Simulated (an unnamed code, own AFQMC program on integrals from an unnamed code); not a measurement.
# AlGeH₂ (doublet): AFQMC on the coupled-cluster ladder, cc-pVDZ

Aim: compute AlGeH₂ (doublet) with auxiliary-field quantum Monte Carlo on the same integrals as coupled cluster, and set the energies side by side.

The runs use the unnamed code, Gaussian basis, and an in-house AFQMC program on its integrals; all values are calculated; cc-pVDZ, frozen cores.

The runs, in order: PBE (unrestricted); r2SCAN (unrestricted); PBE0 (unrestricted); B3LYP (unrestricted); wB97M-V (unrestricted); B2PLYP (unrestricted); CCSD(T) on UHF; CCSDT(Q) on UHF; Phaseless AFQMC, CISD trial on UHF; Phaseless AFQMC, single-determinant trial on UHF; Free-projection AFQMC, CISD trial on UHF.

**1. What is computed**

The geometry is a PBE0/def2-TZVP stationary point (not a proven minimum). No spin-orbit coupling is included. The filled d shell of Ge may be among the frozen orbitals whatever the setting's name suggests; the logs give the count.

4 atoms, charge 0, spin multiplicity 2.

Atoms are counted from 1 here; the program's logs count them from 0.

Bond lengths: Ge1–Al2 2.514 Å, Al2–H3 1.597 Å, Al2–H4 1.597 Å. Angles: Ge1–Al2–H3 120.6°, Ge1–Al2–H4 120.6°, H3–Al2–H4 118.8°.

**2. PBE (unrestricted)**

The input, in.yaml:

```yaml
crystal:
  periodic: [false, false, false]
  atoms:
    - {symbol: Ge, position_ang: [0.000000, 0.000000, 0.733436]}
    - {symbol: Al, position_ang: [0.000000, 0.000000, -1.780769]}
    - {symbol: H, position_ang: [0.000000, -1.374627, -2.593847]}
    - {symbol: H, position_ang: [0.000000, 1.374627, -2.593847]}
basis:
  gaussian: {orbitals: cc-pVDZ}
magnetization: {spin_polarized: true, initial_magnetization: 1}
hamiltonian: {xc: {name: PBE}}
output: {orbitals: {seedname: orbitals}}
```

Command:

```console
$ dft run in.yaml --threads 1 --pin off --events-out ev --progress --plain --max-ram 1843MiB
```

Standard output:

```text
Functional definition: PBE
  name "PBE"
  cite "Perdew, Burke & Ernzerhof, Phys. Rev. Lett. 77, 3865 (1996) doi:10.1103/PhysRevLett.77.3865"
  parent pbe
  parameter kappa = 0.804
  parameter beta = 0.06672455060314922
  exchange = pbe_x(kappa = kappa, mu = beta*pi^2/3)
  correlation = pbe_c(beta = beta)
595 factors; integrals over basis functions are off by at most 1.0e-3 eV
mean field evaluation 1: about -63131.0733 eV, gradient 1.1e1 eV
mean field evaluation 2: about -63121.0944 eV, gradient 3.0e1 eV
mean field evaluation 4: about -63132.2603 eV, gradient 1.5e0 eV
mean field evaluation 8: about -63132.2775 eV, gradient 2.3e-2 eV
mean field evaluation 16: about -63132.2775 eV, gradient 8.2e-5 eV
mean field evaluation 32: about -63131.8286 eV, gradient 2.5e-4 eV
mean field evaluation 64: about -63131.8587 eV, gradient 2.9e-3 eV
mean field evaluation 96: about -63132.0305 eV, gradient 2.5e0 eV
mean field evaluation 128: about -63131.2780 eV, gradient 1.8e-1 eV
mean field -63132.27753189 eV, -2320.0684067024 hartree, gradient 2.6e-6 eV, S^2 0.752255; 17 other end points of the search recorded, 0 dependent functions left out
reference -63132.27756839 eV, -2320.0684080435 hartree; 24, 23 occupied and 31, 32 virtual orbitals, 595 factors
Total energy: -63132.27756839 eV, -2320.0684080435 hartree
```

Run time: 16 s. Hardware: 1 thread of Arm Neoverse V1, shared host.

From the report: ⟨S²⟩ of the determinant 0.752 (pure doublet: 0.75).

**3. r2SCAN (unrestricted)**

Edit in.yaml of step 2 so:

```diff
@@ -10,3 +10,2 @@
 magnetization: {spin_polarized: true, initial_magnetization: 1}
-hamiltonian: {xc: {name: PBE}}
-output: {orbitals: {seedname: orbitals}}
+hamiltonian: {xc: {name: r2SCAN}}
```

Same command.

Standard output (excerpt; [...] marks lines left out):

```text
Functional definition: r2SCAN
  name "r2SCAN"
  cite "Furness, Kaplan, Ning, Perdew & Sun, J. Phys. Chem. Lett. 11, 8208 (2020) doi:10.1021/acs.jpclett.0c02405"
  cite "Furness, Kaplan, Ning, Perdew & Sun, J. Phys. Chem. Lett. 11, 9248 (2020) doi:10.1021/acs.jpclett.0c03077"
  parent r2scan
[...]
595 factors; integrals over basis functions are off by at most 1.0e-3 eV
[...]
mean field -63143.52261706 eV, -2320.4816559602 hartree, gradient 1.4e-5 eV, S^2 0.999523; 20 other end points of the search recorded, 0 dependent functions left out
reference -63143.52263108 eV, -2320.4816564754 hartree; 24, 23 occupied and 31, 32 virtual orbitals, 595 factors
Total energy: -63143.52263108 eV, -2320.4816564754 hartree
```

Run time: 52 s. Hardware: 1 thread of Arm Neoverse V1, shared host.

From the report: ⟨S²⟩ of the determinant 1.000 (pure doublet: 0.75).

**4. PBE0 (unrestricted)**

Edit in.yaml of step 3 so:

```diff
@@ -10,2 +10,3 @@
 magnetization: {spin_polarized: true, initial_magnetization: 1}
-hamiltonian: {xc: {name: r2SCAN}}
+hamiltonian: {xc: {name: PBE0}}
+output: {orbitals: {seedname: orbitals}}
```

The command is unchanged.

Standard output (excerpt; [...] marks lines left out):

```text
Functional definition: PBE0
  name "PBE0"
  cite "Adamo & Barone, J. Chem. Phys. 110, 6158 (1999) doi:10.1063/1.478522"
  cite "Perdew, Burke & Ernzerhof, Phys. Rev. Lett. 77, 3865 (1996) doi:10.1103/PhysRevLett.77.3865"
  parent pbe
[...]
595 factors; integrals over basis functions are off by at most 1.0e-3 eV
[...]
mean field -63134.43093216 eV, -2320.1475427027 hartree, gradient 3.6e-6 eV, S^2 0.752831; 4 other end points of the search recorded, 0 dependent functions left out
reference -63134.43095980 eV, -2320.1475437182 hartree; 24, 23 occupied and 31, 32 virtual orbitals, 595 factors
Total energy: -63134.43095980 eV, -2320.1475437182 hartree
```

Wall time 4.7 s (1 thread of Arm Neoverse V1, shared host).

From the report: ⟨S²⟩ of the determinant 0.753 (pure doublet: 0.75).

**5. B3LYP (unrestricted)**

Edit in.yaml of step 4 so:

```diff
@@ -10,3 +10,2 @@
 magnetization: {spin_polarized: true, initial_magnetization: 1}
-hamiltonian: {xc: {name: PBE0}}
-output: {orbitals: {seedname: orbitals}}
+hamiltonian: {xc: {name: B3LYP}}
```

Launched as before.

Standard output (excerpt; [...] marks lines left out):

```text
Functional definition: B3LYP
  name "B3LYP"
  cite "Stephens, Devlin, Chabalowski & Frisch, J. Phys. Chem. 98, 11623 (1994) doi:10.1021/j100096a001"
  cite "Becke, Phys. Rev. A 38, 3098 (1988) doi:10.1103/PhysRevA.38.3098"
  cite "Lee, Yang & Parr, Phys. Rev. B 37, 785 (1988) doi:10.1103/PhysRevB.37.785"
  cite "Vosko, Wilk & Nusair, Can. J. Phys. 58, 1200 (1980) doi:10.1139/p80-159"
[...]
595 factors; integrals over basis functions are off by at most 1.0e-3 eV
[...]
mean field -63146.72299857 eV, -2320.5992678114 hartree, gradient 6.8e-6 eV, S^2 0.751743; 7 other end points of the search recorded, 0 dependent functions left out
reference -63146.72322162 eV, -2320.5992760082 hartree; 24, 23 occupied and 31, 32 virtual orbitals, 595 factors
Total energy: -63146.72322162 eV, -2320.5992760082 hartree
```

It took 7.5 s on 1 thread of Arm Neoverse V1, shared host.

From the report: ⟨S²⟩ of the determinant 0.752 (pure doublet: 0.75).

**6. wB97M-V (unrestricted)**

Edit in.yaml of step 5 so:

```diff
@@ -10,2 +10,3 @@
 magnetization: {spin_polarized: true, initial_magnetization: 1}
-hamiltonian: {xc: {name: B3LYP}}
+hamiltonian: {xc: {name: wB97M-V}}
+output: {orbitals: {seedname: orbitals}}
```

Same command.

Standard output (excerpt; [...] marks lines left out):

```text
Functional definition: wB97M-V
  name "wB97M-V"
  cite "Mardirossian & Head-Gordon, J. Chem. Phys. 144, 214110 (2016) doi:10.1063/1.4952647"
  cite "Becke, J. Chem. Phys. 107, 8554 (1997) doi:10.1063/1.475007"
  cite "Vydrov & Van Voorhis, J. Chem. Phys. 133, 244103 (2010) doi:10.1063/1.3521275"
  # Of w^i u^j: cxij and so on, Table III.
[...]
  gx(w, u) = 1 - cx + cx01*u + cx10*w
  gss(w, u) = css00 + css04*u^4 + css10*w + css20*w^2 + css43*w^4*u^3
  gos(w, u) = cos00 + cos10*w + (cos20 + cos21*u)*w^2 + (cos60 + cos61*u)*w^6
[...]
      + integral(e_c_pw_mod_opposite_spin*gos(b97_w_opposite, b97_u_opposite)) + vv10(b, c)
595 factors; integrals over basis functions are off by at most 1.0e-3 eV
186 factors; integrals over basis functions are off by at most 6.1e-6 eV
[...]
mean field -63141.02268410 eV, -2320.3897851182 hartree, gradient 3.1e-6 eV, S^2 0.751888; 3 other end points of the search recorded, 0 dependent functions left out
reference -63141.02272618 eV, -2320.3897866647 hartree; 24, 23 occupied and 31, 32 virtual orbitals, 595 factors
Total energy: -63141.02272618 eV, -2320.3897866647 hartree
```

Run time: 19 s. Hardware: 1 thread of Arm Neoverse V1, shared host; peak memory 0.25 GiB.

From the report: ⟨S²⟩ of the determinant 0.752 (pure doublet: 0.75).

**7. B2PLYP (unrestricted)**

Edit in.yaml of step 6 so:

```diff
@@ -10,3 +10,3 @@
 magnetization: {spin_polarized: true, initial_magnetization: 1}
-hamiltonian: {xc: {name: wB97M-V}}
-output: {orbitals: {seedname: orbitals}}
+hamiltonian: {xc: {name: B2PLYP}}
+correlation: {electrons: outside_noble_gas}
```

Launched as before.

Standard output (excerpt; [...] marks lines left out):

```text
Functional definition: B2PLYP
  name "B2PLYP"
  cite "Grimme, J. Chem. Phys. 124, 034108 (2006) doi:10.1063/1.2148954"
  cite "Becke, Phys. Rev. A 38, 3098 (1988) doi:10.1103/PhysRevA.38.3098"
  cite "Lee, Yang & Parr, Phys. Rev. B 37, 785 (1988) doi:10.1103/PhysRevB.37.785"
[...]
595 factors; integrals over basis functions are off by at most 1.0e-3 eV
[...]
mean field -63128.90703579 eV, -2319.9445432552 hartree, gradient 2.9e-6 eV, S^2 0.766814; 8 other end points of the search recorded, 0 dependent functions left out
19 core orbitals not correlated: weight in the atoms' cores, before any rotation towards them, 1.000 or more for the frozen orbitals, at most 0.000 for the correlated occupied ones
reference -63128.90717736 eV, -2319.9445484578 hartree; 5, 4 occupied and 31, 32 virtual orbitals, 595 factors
second order -4.14979202 eV of doubles, -0.00000000 eV of singles
Total energy: -63130.02762121 eV, -2319.9857240097 hartree
```

Wall time 11 s (1 thread of Arm Neoverse V1, shared host).

From the report: ⟨S²⟩ of the determinant 0.767 (pure doublet: 0.75).

**8. CCSD(T) on UHF**

Edit in.yaml of step 7 so:

```diff
@@ -10,3 +10,2 @@
 magnetization: {spin_polarized: true, initial_magnetization: 1}
-hamiltonian: {xc: {name: B2PLYP}}
-correlation: {electrons: outside_noble_gas}
+correlation: {method: ccsd_t, electrons: outside_noble_gas, hamiltonian_folder: ham}
```

Launched as before.

Standard output (excerpt; [...] marks lines left out):

```text
Functional definition: HF
  name "HF"
  cite "Fock, Z. Phys. 61, 126 (1930) doi:10.1007/BF01340294"
  parent pbe
[...]
595 factors; integrals over basis functions are off by at most 1.0e-3 eV
[...]
mean field -63085.98329622 eV, -2318.3671249207 hartree, gradient 2.1e-6 eV, S^2 1.156632; 30 other end points of the search recorded, 0 dependent functions left out
determinant -63085.98329622 eV, -2318.3671249207 hartree, with singles and doubles -63090.07508963 eV, -2318.5174955549 hartree
determinant -63085.77836852 eV, -2318.3595939665 hartree, with singles and doubles -63089.73097795 eV, -2318.5048496840 hartree
determinant -63085.60062747 eV, -2318.3530621034 hartree, with singles and doubles -63089.77690962 eV, -2318.5065376417 hartree
determinant -63085.18656313 eV, -2318.3378455196 hartree, with singles and doubles -63089.13508607 eV, -2318.4829510613 hartree
[...]
determinant -63085.98329622 eV, -2318.3671249207 hartree, with singles and doubles -63090.11656551 eV, -2318.5190197657 hartree
determinant -63085.77836852 eV, -2318.3595939665 hartree, with singles and doubles -63089.75811375 eV, -2318.5058469063 hartree
determinant -63085.60062747 eV, -2318.3530621034 hartree, with singles and doubles -63089.77710680 eV, -2318.5065448879 hartree
determinant -63085.91575721 eV, -2318.3646429080 hartree, with singles and doubles -63090.13010419 eV, -2318.5195173027 hartree
19 core orbitals not correlated: weight in the atoms' cores, before any rotation towards them, 1.000 or more for the frozen orbitals, at most 0.000 for the correlated occupied ones
reference -63085.98329622 eV, -2318.3671249207 hartree; 5, 4 occupied and 31, 32 virtual orbitals, 595 factors
second order -3.04165982 eV of doubles, -0.00000000 eV of singles
cycle   1  -4.13327202 eV  change   -2.7e-6 eV  update   2.4e-6
perturbative correction -0.10754310 eV, -0.0039521360 hartree
Total energy: -63090.22411133 eV, -2318.5229720016 hartree
```

Wall time 31 s (1 thread of Arm Neoverse V1, shared host).

From the report: ⟨S²⟩ of the determinant 1.157 (pure doublet: 0.75); correlation -4.2408 eV; T1 0.088; largest double amplitude 0.08.

This run also writes the integrals to the folder ham.

(Part 1 of 2 ends here.)
